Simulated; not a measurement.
**WS2: other elements on the same sites**

Program: an electronic-structure code. Level of theory: DFT r2SCAN, scalar-relativistic, plane waves, PAW. These are calculated values, not measurements.

## 1. The system as given

The structure is hexagonal, space group P-6m2 (No. 187). The conventional cell has a = 3.181 Å, b = 3.181 Å, c = 16.951 Å, α = 90.00°, β = 90.00°, γ = 120.00°. W (site symmetry -6m2) has 6 S at 2.41 Å as nearest neighbours. S (site symmetry 3m) has 3 W at 2.41 Å as nearest neighbours.

Coordinates:

```cif
data_structure
_symmetry_space_group_name_H-M 'P 1'
_symmetry_Int_Tables_number 1
_cell_length_a 3.1811
_cell_length_b 3.1811
_cell_length_c 16.9507
_cell_angle_alpha 90.000
_cell_angle_beta 90.000
_cell_angle_gamma 120.000
_cell_volume 148.55
loop_
_atom_site_label
_atom_site_type_symbol
_atom_site_fract_x
_atom_site_fract_y
_atom_site_fract_z
_atom_site_occupancy
W1 W 0.33333 0.66667 0.00000 1
S1 S 0.66667 0.33333 0.90802 1
S2 S 0.66667 0.33333 0.09198 1
```

It goes back to a database entry, which need not be the stable form.

This cell was relaxed beforehand with the same method: volume 49.52 Å³/atom, gap on the mesh 1.90 eV.

## 2. Swap S → Se

WSe2 starts from the relaxed positions of WS2, with all lengths scaled by 1.053 from the atoms' radii.

## 3. Probe: one point on a coarse mesh (WSe2)

The input, input.yaml:

```yaml
crystal:
  lattice:
    - [3.3507758804, 0.0, 0.0]
    - [-1.6753879402, 2.9018570348, 0.0]
    - [0.0, 0.0, 17.8548978393]
  atoms:
    - { symbol: W, position: [0.3333333333, 0.6666666667, 0.0] }
    - { symbol: Se, position: [0.6666666667, 0.3333333333, 0.9080224958] }
    - { symbol: Se, position: [0.6666666667, 0.3333333333, 0.0919775042] }
basis:
  ecutwfc: 500
kpoints:
  mp_grid: { grid: [6, 6, 1] }
hamiltonian:
  xc: r2scan
scf:
  occupations: { method: gaussian, width: 0.1 }
output:
  forces: true
  stress: true
  eigenvalues: true
```

Started as:

```bash
$ dft run input.yaml --threads 1 --pin off --max-ram 1331MiB --backend cpu --events-out ev --progress --plain --runs-dir out
```

**Question.** How long does this run take on 1 thread of an Arm CPU, shared host, and how much memory does it need?

About 16 s, with a peak of 0.7 GiB.
